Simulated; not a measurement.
**BeBH3 (singlet): one geometry, many settings at distance Be2–H5 = 2.172 Å**

Aim: run BeBH3 (singlet) at one geometry under a spread of methods and options, and see what each costs and gives.

Computed with an electronic-structure code, Gaussian basis. Level: the settings change from run to run.

38 further runs of the same task are left out: 22 for a known fault of the program, 13 that didn't finish, 3 set aside as unsound or not needed. Runs told in other sessions of the task aren't counted.

### 1 The system

The geometry derives from a PBE0/def2-TZVP stationary point (not a proven minimum). One bond is set to the value named and the two fragments are kept rigid.

5 atoms, charge 0, spin multiplicity 1.

Atoms are counted from 1 here; the program's logs count them from 0.

Bond lengths: B1–Be2 1.873 Å, B1–H3 1.202 Å, B1–H4 1.202 Å. Angles: Be2–B1–H3 123.4°, Be2–B1–H4 123.4°, H3–B1–H4 113.2°.

Coordinates:

```xyz
5

B     0.00000    0.00000    0.85894
Be    0.00000    0.00000   -1.01422
H     0.00000    1.00318    1.52080
H     0.00000   -1.00318    1.52080
H     0.00000    0.00000   -3.18622
```

### 2 CASCI(2,2)/6-31G

in.yaml

```yaml
crystal:
  periodic: [false, false, false]
  atoms:
    - {symbol: B, position_ang: [0.000000, 0.000000, 0.858945]}
    - {symbol: Be, position_ang: [0.000000, 0.000000, -1.014216]}
    - {symbol: H, position_ang: [0.000000, 1.003181, 1.520801]}
    - {symbol: H, position_ang: [0.000000, -1.003180, 1.520801]}
    - {symbol: H, position_ang: [0.000000, 0.000000, -3.186216]}
basis:
  gaussian: {orbitals: 6-31G}
correlation: {active_space: {window: {electrons: 2, orbitals: 2}, fixed_orbitals: true}}
accuracy: high
output: {forces: true}
```

Run with:

```sh
$ dft run in.yaml --threads 1 --pin off --events-out ev --progress --plain --max-ram 2393MiB
```

The log of the run:

```text
Functional definition: HF
  name "HF"
  cite "Fock, Z. Phys. 61, 126 (1930) doi:10.1007/BF01340294"
  parent pbe
  exchange = exact_x
  correlation = 0
590 factors; integrals over basis functions are off by at most 3.3e-9 eV
mean field evaluation 1: about -1111.7641 eV, gradient 1.3e1 eV
mean field evaluation 2: about -1111.7582 eV, gradient 1.3e1 eV
mean field evaluation 4: about -1113.0829 eV, gradient 1.1e0 eV
mean field evaluation 8: about -1113.0945 eV, gradient 4.8e-4 eV
mean field evaluation 16: about -1104.5195 eV, gradient 3.0e-2 eV
mean field -1113.09446648 eV, -40.9054671608 hartree, gradient 1.4e-8 eV, S^2 0.000000; 1 other end points of the search recorded, 0 dependent functions left out
reference -1113.09446648 eV, -40.9054671608 hartree; 6, 6 occupied and 18, 18 virtual orbitals, 590 factors
state -1113.09603550 eV, -40.9055248212 hartree
the calculation of the forces begins
Total energy: -1113.09603550 eV, -40.9055248212 hartree
Atom 0 at     0.000000     0.000000     0.858945 Å, force    -0.000000     0.000000     0.672733 eV/Å
Atom 1 at     0.000000     0.000000    -1.014216 Å, force     0.000000    -0.000000    -3.435641 eV/Å
Atom 2 at     0.000000     1.003181     1.520801 Å, force     0.000000    -0.121279    -0.217454 eV/Å
Atom 3 at     0.000000    -1.003180     1.520801 Å, force     0.000000     0.121279    -0.217454 eV/Å
Atom 4 at     0.000000     0.000000    -3.186216 Å, force     0.000000    -0.000000     3.197817 eV/Å
Dipole moment:     0.000000     0.000000     0.456948 e Å
```

It took 0.3 s on 1 thread of AMD EPYC 9B14, shared host.

From the report: 2 determinants; active occupations 2.00, 0.00.

### 3 CCSDT on RHF/6-31G*

Changes to in.yaml since step 2:

```diff
@@ -9,5 +9,5 @@
 basis:
-  gaussian: {orbitals: 6-31G}
-correlation: {active_space: {window: {electrons: 2, orbitals: 2}, fixed_orbitals: true}}
+  gaussian: {orbitals: "6-31G*"}
+magnetization: {spin_polarized: false}
+correlation: {method: ccsdt, electrons: outside_noble_gas}
 accuracy: high
-output: {forces: true}
```

The command is unchanged.

The log of the run:

```text
Functional definition: HF
  name "HF"
  cite "Fock, Z. Phys. 61, 126 (1930) doi:10.1007/BF01340294"
  parent pbe
  exchange = exact_x
  correlation = 0
753 factors; integrals over basis functions are off by at most 3.1e-9 eV
mean field evaluation 1: about -1112.0252 eV, gradient 1.4e1 eV
mean field evaluation 2: about -1112.0250 eV, gradient 1.4e1 eV
mean field evaluation 4: about -1113.4035 eV, gradient 1.2e0 eV
mean field evaluation 8: about -1113.4162 eV, gradient 7.5e-4 eV
mean field evaluation 16: about -1113.4171 eV, gradient 2.0e-1 eV
mean field evaluation 32: about -1104.9023 eV, gradient 1.8e-1 eV
mean field -1113.41624352 eV, -40.9172922487 hartree, gradient 1.9e-8 eV, S^2 0.000000; 1 other end points of the search recorded, 0 dependent functions left out; unrestricted orbitals would lower it
2 core orbitals not correlated: weight in the atoms' cores, before any rotation towards them, 1.000 or more for the frozen orbitals, at most 0.000 for the correlated occupied ones
reference -1113.41624352 eV, -40.9172922487 hartree; 4, 4 occupied and 30, 30 virtual orbitals, 753 factors
second order -2.87879574 eV of doubles, -0.00000000 eV of singles
cycle   1  -3.46697659 eV  change   -5.9e-1 eV  update   8.1e-2
cycle   2  -3.89957581 eV  change   -4.3e-1 eV  update   4.2e-2
cycle   3  -3.94144188 eV  change   -4.2e-2 eV  update   1.4e-2
cycle   4  -3.93799455 eV  change    3.4e-3 eV  update   6.1e-3
cycle   5  -3.93875867 eV  change   -7.6e-4 eV  update   2.6e-3
cycle   6  -3.93961481 eV  change   -8.6e-4 eV  update   1.3e-3
cycle   7  -3.93989092 eV  change   -2.8e-4 eV  update   5.6e-4
cycle   8  -3.94014811 eV  change   -2.6e-4 eV  update   2.7e-4
cycle   9  -3.94027760 eV  change   -1.3e-4 eV  update   1.1e-4
cycle  10  -3.94021918 eV  change    5.8e-5 eV  update   4.4e-5
cycle  11  -3.94019927 eV  change    2.0e-5 eV  update   2.2e-5
cycle  12  -3.94020332 eV  change   -4.1e-6 eV  update   1.1e-5
cycle  13  -3.94021104 eV  change   -7.7e-6 eV  update   6.5e-6
cycle  14  -3.94021757 eV  change   -6.5e-6 eV  update   2.7e-6
cycle  15  -3.94021854 eV  change   -9.7e-7 eV  update   1.1e-6
cycle  16  -3.94021852 eV  change    2.3e-8 eV  update   5.3e-7
cycle  17  -3.94021842 eV  change    1.0e-7 eV  update   2.8e-7
cycle  18  -3.94021842 eV  change   -4.8e-9 eV  update   1.5e-7
cycle  19  -3.94021848 eV  change   -5.9e-8 eV  update   8.3e-8
cycle  20  -3.94021847 eV  change    1.2e-8 eV  update   5.0e-8
cycle  21  -3.94021848 eV  change   -1.6e-8 eV  update   2.7e-8
cycle  22  -3.94021855 eV  change   -6.4e-8 eV  update   3.1e-8
cycle  23  -3.94021858 eV  change   -2.9e-8 eV  update   1.4e-8
cycle  24  -3.94021859 eV  change   -1.7e-8 eV  update   6.3e-9
cycle  25  -3.94021860 eV  change   -3.6e-9 eV  update   2.3e-9
cycle  26  -3.94021860 eV  change  -5.2e-10 eV  update   1.1e-9
cycle  27  -3.94021860 eV  change  -6.3e-10 eV  update  5.0e-10
Total energy: -1117.35646212 eV, -41.0620926114 hartree
```

Run time: 1.8 s. Hardware: 1 thread of AMD EPYC 9B14, shared host.

From the report: correlation -3.9402 eV; T1 0.021; largest double amplitude 0.19.

### 4 CCSDT/6-31G

Changes to in.yaml since step 3:

```diff
@@ -9,4 +9,5 @@
 basis:
-  gaussian: {orbitals: "6-31G*"}
+  gaussian: {orbitals: 6-31G}
 magnetization: {spin_polarized: false}
+hamiltonian: {xc: {name: PBE0}}
 correlation: {method: ccsdt, electrons: outside_noble_gas}
```

The command is unchanged.

The log of the run:

```text
Functional definition: PBE0
  name "PBE0"
  cite "Adamo & Barone, J. Chem. Phys. 110, 6158 (1999) doi:10.1063/1.478522"
  cite "Perdew, Burke & Ernzerhof, Phys. Rev. Lett. 77, 3865 (1996) doi:10.1103/PhysRevLett.77.3865"
  parent pbe
  parameter a = 0.25
  parameter kappa = 0.804
  parameter beta = 0.06672455060314922
  exchange = (1 - a)*pbe_x(kappa = kappa, mu = beta*pi^2/3) + a*exact_x
  correlation = pbe_c(beta = beta)
590 factors; integrals over basis functions are off by at most 3.3e-9 eV
mean field evaluation 1: about -1119.2544 eV, gradient 1.3e1 eV
mean field evaluation 2: about -1119.2391 eV, gradient 1.3e1 eV
mean field evaluation 4: about -1120.0085 eV, gradient 1.2e0 eV
mean field evaluation 8: about -1120.0173 eV, gradient 3.2e-3 eV
mean field evaluation 16: about -1120.0173 eV, gradient 1.9e-8 eV
mean field -1120.01728413 eV, -41.1598760169 hartree, gradient 1.9e-8 eV, S^2 0.000000; 0 other end points of the search recorded, 0 dependent functions left out
2 core orbitals not correlated: weight in the atoms' cores, before any rotation towards them, 1.000 or more for the frozen orbitals, at most 0.000 for the correlated occupied ones
reference -1112.96179485 eV, -40.9005915682 hartree; 4, 4 occupied and 18, 18 virtual orbitals, 590 factors
second order -2.23439710 eV of doubles, -0.08218073 eV of singles
cycle   1  -2.80944374 eV  change   -5.0e-1 eV  update   7.2e-2
cycle   2  -3.16304673 eV  change   -3.5e-1 eV  update   3.7e-2
cycle   3  -3.18689870 eV  change   -2.4e-2 eV  update   1.2e-2
cycle   4  -3.18897298 eV  change   -2.1e-3 eV  update   6.0e-3
cycle   5  -3.19038551 eV  change   -1.4e-3 eV  update   2.3e-3
cycle   6  -3.19085965 eV  change   -4.7e-4 eV  update   1.2e-3
cycle   7  -3.19125843 eV  change   -4.0e-4 eV  update   5.2e-4
cycle   8  -3.19151659 eV  change   -2.6e-4 eV  update   2.5e-4
cycle   9  -3.19154447 eV  change   -2.8e-5 eV  update   9.5e-5
cycle  10  -3.19149595 eV  change    4.9e-5 eV  update   4.7e-5
cycle  11  -3.19148323 eV  change    1.3e-5 eV  update   2.7e-5
cycle  12  -3.19148671 eV  change   -3.5e-6 eV  update   1.3e-5
cycle  13  -3.19149626 eV  change   -9.6e-6 eV  update   4.9e-6
cycle  14  -3.19150113 eV  change   -4.9e-6 eV  update   2.1e-6
cycle  15  -3.19150290 eV  change   -1.8e-6 eV  update   9.4e-7
cycle  16  -3.19150323 eV  change   -3.3e-7 eV  update   4.9e-7
cycle  17  -3.19150349 eV  change   -2.5e-7 eV  update   2.6e-7
cycle  18  -3.19150353 eV  change   -4.6e-8 eV  update   1.3e-7
cycle  19  -3.19150354 eV  change   -4.5e-9 eV  update   7.1e-8
cycle  20  -3.19150363 eV  change   -9.3e-8 eV  update   5.6e-8
cycle  21  -3.19150364 eV  change   -6.0e-9 eV  update   2.8e-8
cycle  22  -3.19150292 eV  change    7.2e-7 eV  update   2.9e-7
cycle  23  -3.19150249 eV  change    4.3e-7 eV  update   1.4e-7
cycle  24  -3.19150238 eV  change    1.1e-7 eV  update   6.1e-8
cycle  25  -3.19150229 eV  change    8.8e-8 eV  update   3.2e-8
cycle  26  -3.19150227 eV  change    1.9e-8 eV  update   1.7e-8
cycle  27  -3.19150225 eV  change    2.4e-8 eV  update   1.2e-8
cycle  28  -3.19150223 eV  change    1.4e-8 eV  update   5.8e-9
cycle  29  -3.19150223 eV  change   1.0e-10 eV  update   1.4e-9
cycle  30  -3.19150223 eV  change    1.5e-9 eV  update  7.4e-10
cycle  31  -3.19150223 eV  change   6.1e-11 eV  update  2.7e-10
Total energy: -1116.15329708 eV, -41.0178771119 hartree
```

Wall time 1.4 s (1 thread of AMD EPYC 9B14, shared host).

From the report: correlation -3.1915 eV; T1 0.009; largest double amplitude 0.19. The orbitals are Kohn-Sham ones, so correlation energy and T1 don't compare with those on Hartree-Fock orbitals.

### 5 NEVPT4(SD)(8,5)/6-31G

Changes to in.yaml since step 4:

```diff
@@ -10,5 +10,2 @@
   gaussian: {orbitals: 6-31G}
-magnetization: {spin_polarized: false}
-hamiltonian: {xc: {name: PBE0}}
-correlation: {method: ccsdt, electrons: outside_noble_gas}
-accuracy: high
+correlation: {method: fic_nevpt4_sd, electrons: all, active_space: {window: {electrons: 8, orbitals: 5}}}
```

The command is unchanged.

The log of the run:

```text
Functional definition: HF
  name "HF"
  cite "Fock, Z. Phys. 61, 126 (1930) doi:10.1007/BF01340294"
  parent pbe
  exchange = exact_x
  correlation = 0
347 factors; integrals over basis functions are off by at most 2.5e-4 eV
mean field evaluation 1: about -1111.7641 eV, gradient 1.3e1 eV
mean field evaluation 2: about -1111.7582 eV, gradient 1.3e1 eV
mean field evaluation 4: about -1113.0828 eV, gradient 1.1e0 eV
mean field evaluation 8: about -1113.0945 eV, gradient 4.8e-4 eV
mean field evaluation 16: about -1112.6457 eV, gradient 7.5e0 eV
mean field -1113.09446504 eV, -40.9054671077 hartree, gradient 8.8e-7 eV, S^2 0.000000; 1 other end points of the search recorded, 0 dependent functions left out; unrestricted orbitals would lower it
reference -1113.09446504 eV, -40.9054671077 hartree; 6, 6 occupied and 18, 18 virtual orbitals, 347 factors
state -1113.92091711 eV, -40.9358386611 hartree
state -1113.92091711 eV, -40.9358386611 hartree; corrected -1116.03656016 eV, -41.0135871091 hartree
state -1113.36514707 eV, -40.9154144887 hartree
state -1113.36514707 eV, -40.9154144887 hartree; corrected -1115.82432166 eV, -41.0057874880 hartree
state -1113.92091711 eV, -40.9358386611 hartree; corrected -1116.03656016 eV, -41.0135871091 hartree
Total energy: -1116.03656016 eV, -41.0135871091 hartree
```

Run time: 0.48 s. Hardware: 1 thread of AMD EPYC 9B14, shared host.

From the report: 17 determinants; active occupations 2.00, 2.00, 2.00, 1.89, 0.11.

### 6 NEVPT2(6,4)/6-31G

Changes to in.yaml since step 5:

```diff
@@ -10,2 +10,3 @@
   gaussian: {orbitals: 6-31G}
-correlation: {method: fic_nevpt4_sd, electrons: all, active_space: {window: {electrons: 8, orbitals: 5}}}
+correlation: {method: sc_nevpt2, electrons: outside_noble_gas, active_space: {window: {electrons: 6, orbitals: 4}}}
+output: {forces: true}
```

Launched as before.

The log of the run:

```text
Functional definition: HF
  name "HF"
  cite "Fock, Z. Phys. 61, 126 (1930) doi:10.1007/BF01340294"
  parent pbe
  exchange = exact_x
  correlation = 0
347 factors; integrals over basis functions are off by at most 2.5e-4 eV
mean field evaluation 1: about -1111.7641 eV, gradient 1.3e1 eV
mean field evaluation 2: about -1111.7582 eV, gradient 1.3e1 eV
mean field evaluation 4: about -1113.0828 eV, gradient 1.1e0 eV
mean field evaluation 8: about -1113.0945 eV, gradient 4.8e-4 eV
mean field evaluation 16: about -1112.6457 eV, gradient 7.5e0 eV
mean field -1113.09446504 eV, -40.9054671077 hartree, gradient 8.8e-7 eV, S^2 0.000000; 1 other end points of the search recorded, 0 dependent functions left out; unrestricted orbitals would lower it
reference -1113.09446504 eV, -40.9054671077 hartree; 6, 6 occupied and 18, 18 virtual orbitals, 347 factors
state -1113.92091297 eV, -40.9358385088 hartree
state -1113.92091297 eV, -40.9358385088 hartree; corrected -1115.42518629 eV, -40.9911195338 hartree
state -1113.36368781 eV, -40.9153608618 hartree
state -1113.36368781 eV, -40.9153608618 hartree; corrected -1115.08280110 eV, -40.9785371102 hartree
state -1113.92091297 eV, -40.9358385088 hartree; corrected -1115.42518629 eV, -40.9911195338 hartree
WARN: 1 active orbitals are nearly empty or full. The corrections depend on them more than the energy does, and are more stable in an active space without them
the calculation of the forces begins
Total energy: -1115.42518629 eV, -40.9911195338 hartree
Atom 0 at     0.000000     0.000000     0.858945 Å, force     0.000000    -0.000000     0.402069 eV/Å
Atom 1 at     0.000000     0.000000    -1.014216 Å, force    -0.000000     0.000000    -2.734649 eV/Å
Atom 2 at     0.000000     1.003181     1.520801 Å, force     0.000000     0.085714    -0.045886 eV/Å
Atom 3 at     0.000000    -1.003180     1.520801 Å, force    -0.000000    -0.085714    -0.045886 eV/Å
Atom 4 at     0.000000     0.000000    -3.186216 Å, force     0.000000     0.000000     2.424351 eV/Å
Dipole moment:     0.000000    -0.000000     0.320898 e Å
```

It took 0.36 s on 1 thread of AMD EPYC 9B14, shared host.

From the report: 16 determinants; active occupations 2.00, 2.00, 1.89, 0.11. The report marks this result as in doubt.

### 7 BCCD on UHF/6-31G

Changes to in.yaml since step 6:

```diff
@@ -10,3 +10,4 @@
   gaussian: {orbitals: 6-31G}
-correlation: {method: sc_nevpt2, electrons: outside_noble_gas, active_space: {window: {electrons: 6, orbitals: 4}}}
-output: {forces: true}
+magnetization: {spin_polarized: true, initial_magnetization: 0}
+correlation: {method: bccd, electrons: all}
+accuracy: high
```

Same command.

The log of the run:

```text
Functional definition: HF
  name "HF"
  cite "Fock, Z. Phys. 61, 126 (1930) doi:10.1007/BF01340294"
  parent pbe
  exchange = exact_x
  correlation = 0
590 factors; integrals over basis functions are off by at most 3.3e-9 eV
mean field evaluation 1: about -1111.7641 eV, gradient 9.3e0 eV
mean field evaluation 2: about -1111.7582 eV, gradient 9.2e0 eV
mean field evaluation 4: about -1113.0829 eV, gradient 7.9e-1 eV
mean field evaluation 8: about -1113.0945 eV, gradient 1.5e-5 eV
mean field evaluation 16: about -1113.1090 eV, gradient 1.7e-2 eV
mean field evaluation 32: about -1113.0945 eV, gradient 3.4e-4 eV
mean field evaluation 64: about -1110.2032 eV, gradient 3.7e0 eV
mean field evaluation 96: about -1110.2380 eV, gradient 4.6e0 eV
mean field -1113.10924012 eV, -40.9060100820 hartree, gradient 2.1e-8 eV, S^2 0.137921; 5 other end points of the search recorded, 0 dependent functions left out
determinant -1113.10924012 eV, -40.9060100820 hartree, with singles and doubles -1116.14933852 eV, -41.0177316373 hartree
determinant -1110.80990380 eV, -40.8215110305 hartree, with singles and doubles -1113.56334378 eV, -40.9226980835 hartree
reference -1113.10924012 eV, -40.9060100820 hartree; 6, 6 occupied and 18, 18 virtual orbitals, 590 factors
second order -2.08360652 eV of doubles, -0.00000000 eV of singles
cycle   1  -3.07302245 eV  change   -3.3e-2 eV  update   2.0e-2
cycle   2  -3.05110791 eV  change    2.2e-2 eV  update   1.2e-2
cycle   3  -3.03811510 eV  change    1.3e-2 eV  update   7.6e-3
cycle   4  -3.03889057 eV  change   -7.8e-4 eV  update   3.5e-3
cycle   5  -3.04140358 eV  change   -2.5e-3 eV  update   1.6e-3
cycle   6  -3.04240461 eV  change   -1.0e-3 eV  update   5.5e-4
cycle   7  -3.04265415 eV  change   -2.5e-4 eV  update   1.8e-4
cycle   8  -3.04265741 eV  change   -3.3e-6 eV  update   5.9e-5
cycle   9  -3.04264108 eV  change    1.6e-5 eV  update   2.2e-5
cycle  10  -3.04264154 eV  change   -4.7e-7 eV  update   9.2e-6
cycle  11  -3.04264450 eV  change   -3.0e-6 eV  update   4.0e-6
cycle  12  -3.04264570 eV  change   -1.2e-6 eV  update   1.0e-6
cycle  13  -3.04264607 eV  change   -3.7e-7 eV  update   3.3e-7
cycle  14  -3.04264612 eV  change   -5.0e-8 eV  update   1.4e-7
cycle  15  -3.04264610 eV  change    1.6e-8 eV  update   8.0e-8
cycle  16  -3.04264617 eV  change   -7.0e-8 eV  update   6.6e-8
cycle  17  -3.04264622 eV  change   -4.7e-8 eV  update   4.3e-8
cycle  18  -3.04264517 eV  change    1.0e-6 eV  update   1.6e-7
cycle  19  -3.04264476 eV  change    4.1e-7 eV  update   7.9e-8
cycle  20  -3.04264467 eV  change    9.3e-8 eV  update   3.0e-8
cycle  21  -3.04264466 eV  change    4.6e-9 eV  update   1.3e-8
cycle  22  -3.04264467 eV  change   -4.7e-9 eV  update   6.5e-9
cycle  23  -3.04264467 eV  change   -2.9e-9 eV  update   3.2e-9
cycle  24  -3.04264467 eV  change   -1.2e-9 eV  update   1.0e-9
Total energy: -1116.15188480 eV, -41.0178252113 hartree
```

Run time: 0.99 s. Hardware: 1 thread of AMD EPYC 9B14, shared host.

From the report: ⟨S²⟩ of the determinant 0.138 (pure singlet: 0.00); correlation -3.0426 eV; largest double amplitude 0.18.

### 8 All runs side by side

Where basis and cores are those of an earlier FCI/6-31G run (-1116.1819 eV), and the records show the same count of frozen orbitals and kind of state, the miss against it is given; a blank cell means that this couldn't be shown. † marks a result that the program doubts.

```csv
level,correlated,functions,energy (eV),from FCI (meV),time
"CASCI(2,2)/6-31G",,24,-1113.0960,3085.9,0.3 s
CCSDT on RHF/6-31G*,outside noble gas,36,-1117.3565,,1.8 s
CCSDT/6-31G (on PBE0 orbitals),outside noble gas,24,-1116.1533,28.6,1.4 s
"NEVPT4(SD)(8,5)/6-31G",all,24,-1116.0366,,0.48 s
"NEVPT2(6,4)/6-31G †",outside noble gas,24,-1115.4252,756.8,0.36 s
BCCD on UHF/6-31G,all,24,-1116.1519,,0.99 s
```

### 9 What came out

```
quantity                       value
    runs                           6
quickest     CASCI(2,2)/6-31G, 0.3 s
 slowest  CCSDT on RHF/6-31G*, 1.8 s
```

What this shows: Total energies in different bases, with other cores or another treatment of relativity can't be set against each other. CCSDT on RHF/6-31G* took 6 times as long as CASCI(2,2)/6-31G; the jobs differ in more than the method. Among the correlated runs with a miss given, it spans +29 to +757 meV. Hartree-Fock, CASSCF and CASCI lack dynamic correlation by design. Cores frozen from Kohn-Sham orbitals shift the total energy.
